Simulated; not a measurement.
**W3Se4S2: bonding charge in real space**

Aim: see in W3Se4S2 how the density differs from that of free atoms, which states sit where, how the density follows a moved atom, how the functional moves the density and how expansion changes the bonding charge. The geometry is as listed and is not relaxed.

Method: DFT r2SCAN, scalar-relativistic, plane waves, PAW.

### 1 The starting structure

It takes space group P3m1 (No. 156, trigonal). The conventional cell has a = 3.275 Å, b = 3.275 Å, c = 30.268 Å, α = 90.00°, β = 90.00°, γ = 120.00°. Around W (site symmetry 3m) lie 6 S at 2.44 Å. W (site symmetry 3m) has 6 Se at 2.54 Å as nearest neighbours. Se (site symmetry 3m) is surrounded by 3 W at 2.54 Å. S (site symmetry 3m) is surrounded by 3 W at 2.44 Å. Only part of the 9 independent sites is listed.

Coordinates:

```xyz
9
Lattice="3.2752 0.0000 0.0000 -1.6376 2.8364 0.0000 0.0000 0.0000 30.2680" Properties=species:S:1:pos:R:3 pbc="T T T"
W     0.0000    0.0000    3.5003
W     0.0000    0.0000   17.5051
W     0.0000    1.8909   10.5021
Se    0.0000    0.0000   12.2020
Se    0.0000    1.8909   15.8041
Se    0.0000    1.8909   19.2057
Se    0.0000    0.0000    8.8021
S     0.0000    1.8909    1.9559
S     0.0000    1.8909    5.0448
```

The structure comes from the Materials Project (structure only).

### 2 Ground state at the listed geometry

input.yaml

```yaml
crystal:
  lattice:
    - [3.2751843931, 0.0, 0.0]
    - [-1.6375921966, 2.8363928865, 0.0]
    - [0.0, 0.0, 30.268004]
  atoms:
    - { symbol: W, position: [0.0, 0.0, 0.115643] }
    - { symbol: W, position: [0.0, 0.0, 0.578338] }
    - { symbol: W, position: [0.33333333, 0.66666667, 0.346969] }
    - { symbol: Se, position: [0.0, 0.0, 0.403131] }
    - { symbol: Se, position: [0.33333333, 0.66666667, 0.52214] }
    - { symbol: Se, position: [0.33333333, 0.66666667, 0.634522] }
    - { symbol: Se, position: [0.0, 0.0, 0.290807] }
    - { symbol: S, position: [0.33333333, 0.66666667, 0.06462] }
    - { symbol: S, position: [0.33333333, 0.66666667, 0.16667] }
basis:
  ecutwfc: 500
  fft_grid_basis: typed
kpoints:
  mp_grid: { grid: [9, 9, 1] }
hamiltonian:
  xc: r2scan
scf:
  occupations: { method: gaussian, width: 0.05 }
output:
  forces: true
  stress: true
  eigenvalues: true
  bader: true
  write_density: true
  volumetric_format: npy
  elf: true
```

Launch:

```bash
$ dft run input.yaml --threads 2 --pin off --max-ram 4096MiB --backend cpu --events-out ev --progress --plain --runs-dir out
```

Standard output, shortened:

```text
Warning: RAYON_NUM_THREADS=2 ignored (pool sized by the plan → 2); use --threads N
[...]
Pseudopotentials: kind: paw
Pseudopotential: W, paw, valence charge 14, recommended cutoff 500 eV (meta_gga), W.paw
Pseudopotential: Se, paw, valence charge 16, recommended cutoff 500 eV (meta_gga), Se.paw
Pseudopotential: S, paw, valence charge 6, recommended cutoff 500 eV (meta_gga), S.paw
Functional definition: r2SCAN
[...]
Crystal: 9 atoms, lattice volume = 281.181 Å³
Basis set: ecut = 500 eV, 7005 PW (Γ), exchange–correlation on 96×96×900 points (64 copies of the dense FFT grid, shifted against one another)
Bands: 71, of which v1, the nominal top of the filled ones, is band 59 counted from 1 (58 counted from 0)
[...]
  atom   7  Se     0.00000000     0.00000000     0.40696999
  atom   8  S      0.00000000     0.00000000     0.31082422
[...]
--- Stress (GPa, compression-positive) ---
       -1.159950       0.000000      -0.000000
        0.000000      -1.159950      -0.000000
       -0.000000      -0.000000      -2.335042
  P = ⅓ Tr σ = -1.5516 GPa (-15.516 kbar)
--- Band table (eV; the first three rows and the last of 12) ---
[...]
--- Bader charges: 9 sites ---
  site symbol  charge [e]  shift [e]
     0      W      1.4889     0.0040
     1      W      1.1614     0.0025
     2      W      1.1608     0.0025
     3     Se     -0.5802     0.0013
     4     Se     -0.5804     0.0013
     5     Se     -0.5810     0.0013
     6     Se     -0.5779     0.0013
     7      S     -0.7447     0.0020
     8      S     -0.7469     0.0020
  estimated error of the sums over rays = 6.9e-4 e
```

Wall time 42 s (2 threads of Intel Xeon 6975P-C (Granite Rapids), shared host); peak memory 1.1 GiB.

### 3 The fields of the base run

Density in a lattice plane of the grid's cell (edges 3.28 and 30.27 Å, at 0.667 of the third edge), which holds W and Se and S.

Values in e/Å³, 12 rows by 6 columns:
```
0.00 0.00 0.00 0.00 0.00 0.00
0.00 0.00 0.00 0.00 0.00 0.00
0.00 0.00 0.00 0.00 0.00 0.00
0.11 0.39 0.63 0.39 0.11 0.04
0.43 0.25 0.22 0.25 0.43 0.77
0.19 0.78 2.09 0.78 0.19 0.06
0.31 0.13 0.08 0.13 0.31 0.45
0.38 2.81 5.05 2.82 0.38 0.25
0.06 0.03 0.01 0.03 0.06 0.08
0.39 1.10 0.05 1.10 0.39 0.14
0.40 0.98 1.02 0.98 0.40 0.21
0.00 0.01 0.01 0.01 0.00 0.00
```
Columns run along the first of these edges and rows up along the second, over one cell in 6 and 12 even steps from the bottom left corner. Atoms in the plane (fractional): W at (0.33, 0.35), Se at (0.33, 0.52), Se at (0.33, 0.63), S at (0.33, 0.06), S at (0.33, 0.17).

ELF in the same plane.

Values, 12 rows by 6 columns:
```
0.00 0.00 0.00 0.00 0.00 0.00
0.00 0.00 0.00 0.00 0.00 0.00
0.00 0.00 0.00 0.00 0.00 0.00
0.57 0.87 0.90 0.87 0.57 0.04
0.20 0.21 0.20 0.21 0.20 0.34
0.65 0.86 0.85 0.86 0.65 0.06
0.68 0.24 0.07 0.24 0.68 0.75
0.20 0.65 0.57 0.65 0.20 0.41
0.36 0.04 0.01 0.04 0.36 0.62
0.72 0.69 0.00 0.69 0.72 0.12
0.57 0.81 0.52 0.81 0.57 0.12
0.05 0.46 0.61 0.46 0.05 0.00
```
Columns run along the first of these edges and rows up along the second, over one cell in 6 and 12 even steps from the bottom left corner. Atoms in the plane (fractional): W at (0.33, 0.35), Se at (0.33, 0.52), Se at (0.33, 0.63), S at (0.33, 0.06), S at (0.33, 0.17).

Both are smooth fields of the valence electrons: close to the nuclei they are not physical.

Outside the cores ELF peaks at 0.96 beside S, off the lines to its neighbours, 1.0 Å from S; 0.90 beside Se, off the lines to its neighbours, 1.0 Å from Se; 0.87 on the S–W line, 0.9 Å from S.

The reference for the deformation density is the superposition of neutral spherical atoms (taken from a run stopped after its first cycle, not shown).

Deformation density: the crystal less neutral atoms. These are valence pseudo-densities (PAW): inside the atomic spheres they are not the true ones.

Deformation density in a lattice plane of the grid's cell (edges 3.28 and 30.27 Å, at 0.667 of the third edge), which holds W and Se and S.

Values in 10⁻³ e/Å³, 12 rows by 6 columns:
```
   0    0    0    0    0    0.00
   0    0    0    0    0    0.00
  -0.04   -0.05   -0.05   -0.05   -0.04   -0.05
  -7.94   22.31   63.79   22.41   -7.92  -10.78
 -28.32   -5.76  -10.04   -5.71  -28.28  -41.01
 -11.56   41.07   94.15   41.24  -11.54  -13.98
 -12.34   -7.63  -10.49   -7.64  -12.33  -21.18
 -11.19  -59.26   44.59  -59.16  -11.32   31.17
  -6.03   -7.97   -8.09   -7.97   -6.05   -3.99
  11.38  -35.78  -52.10  -35.99   11.45   -8.49
  51.65   68.30 -105.98   68.01   51.95  -34.80
  -1.30   -0.40    0.35   -0.40   -1.30   -1.47
```
Columns run along the first of these edges and rows up along the second, over one cell in 6 and 12 even steps from the bottom left corner. Atoms in the plane (fractional): W at (0.33, 0.35), Se at (0.33, 0.52), Se at (0.33, 0.63), S at (0.33, 0.06), S at (0.33, 0.17).

> Describe the bonding charge.

- S–W (2.44 Å): Δρ is +0.12 e/Å³ at the midpoint.
- Se–W (2.54 Å): Δρ is +0.11 e/Å³ at the midpoint, with a peak of 0.12 e/Å³ 1.1 Å from Se: covalent bond charge.
- Outside the cores the largest gain is 0.15 e/Å³, 0.9 Å from a S nucleus, and the largest loss 0.1 e/Å³, at the edge of the W core regions.
- The rearranged charge, half the integral of |Δρ|, is about 0.23 e an atom.
- Bader charges: W +1.16 to +1.49, Se −0.58 and S −0.75 e.

> Does the calculation give a gap?

It is gapped, with a Kohn–Sham gap of 0.76 eV on the k-point mesh.

### 4 Densities by energy window

The windows are set from the levels of the base run, in eV from its Fermi level.

input.yaml: that of step 2 with these lines changed.

```diff
@@ -24,9 +24,27 @@
   occupations: { method: gaussian, width: 0.05 }
+  n_extra_bands: 9
 output:
   forces: true
-  stress: true
+  stress: false
   eigenvalues: true
-  bader: true
-  write_density: true
+  bader: false
+  write_density: false
   volumetric_format: npy
-  elf: true
+  band_densities:
+    - { e_range: [-0.98, -0.37] }
+    - { e_range: [0.37, 0.98] }
+    - { e_range: [-7.55, -5.15] }
+    - { e_range: [-5.15, -2.77] }
+    - { e_range: [-7.56, -0.35] }
+    - { e_range: [-16.37, -13.28] }
+  dos:
+    e_range: [-30, 8]
+    de: 0.02
+    method: { smearing: { sigma: 0.03, scheme: gaussian } }
+    projected: { site_lists: { S: [S], Se: [Se], W: [W] } }
+checkpoint:
+  read: start.run
+  write: ck
+  compress: false
+  write_wavefunctions: false
+  write_every: 100000
```

Launch:

```bash
$ dft run input.yaml --threads 2 --pin off --max-ram 4096MiB --backend cpu --events-out ev --progress --plain --runs-dir out
```

Standard output, shortened:

```text
Warning: RAYON_NUM_THREADS=2 ignored (pool sized by the plan → 2); use --threads N
scf.n_extra_bands = 9 over 59 filled bands (N_el = 118.0): the run solves 68 bands
[...]
[... 4 set-up lines as earlier in the session ...]
[...]
  e_range: [-0.98, -0.37]                       1.333333             2.3e-6           0
  e_range: [0.37, 0.98]                         0.345679             1.3e-4           0
  e_range: [-7.55, -5.15]                      11.728395             2.3e-6           0
  e_range: [-5.15, -2.77]                      16.197531             2.3e-6           0
  e_range: [-7.56, -0.35]                      42.000000             2.3e-6           0
  e_range: [-16.37, -13.28]                    12.000000             2.3e-6           0
```

Run time: 11 s. Hardware: 2 threads of Intel Xeon 6975P-C (Granite Rapids), shared host; peak memory 1.1 GiB.

```tsv
window (eV from the valence-band maximum)	what it holds	electrons a cell	main Löwdin character
−16.0 to −12.9 eV	a separate group of bands (semicore or deep states)	12.00	Se 4s (55 %), S 3s (25 %) and W 5d (10 %)
−7.2 to 0.0 eV	the whole upper valence band	42.00	Se 4p (40 %), W 5d (35 %) and S 3p (20 %)
−7.2 to −4.8 eV	the lower third of the upper valence band	11.73	Se 4p (35 %), S 3p (30 %) and W 5d (25 %)
−4.8 to −2.4 eV	the middle third of the upper valence band	16.20	Se 4p (40 %), W 5d (30 %) and S 3p (25 %)
−0.6 to 0.0 eV	the top of the valence band	1.33	W 5d (70 %) and Se 4p (25 %)
+0.8 to +1.4 eV	the bottom of the conduction band	0.35	W 5d (85 %) and S 3p (10 %)
```

Density of the top of the valence band, scaled to one electron a cell, in a lattice plane of the grid's cell (edges 3.28 and 30.27 Å, at 0.667 of the third edge), which holds W and Se and S.

Ten even steps from '0' (0 × 10⁻³ per Å³) to '9' (67.65 × 10⁻³ per Å³):
```
000000
000000
000000
000000
000000
000000
010100
100011
000000
012100
000000
000000
494941
001000
000000
000000
000000
000000
000000
000000
```
Columns run along the first of these edges and rows up along the second, over one cell in 6 and 20 even steps from the bottom left corner. Atoms in the plane (fractional): W at (0.33, 0.35), Se at (0.33, 0.52), Se at (0.33, 0.63), S at (0.33, 0.06), S at (0.33, 0.17).

Löwdin projections on the PAW files' atomic orbitals give W 5d (70 %) and Se 4p (25 %). In space (atomic cells sized by Bader volumes) the density divides as W about 55 %, Se about 45 % and S little. It nearly vanishes midway along S–W contacts. 

[end of part 1 of 4]
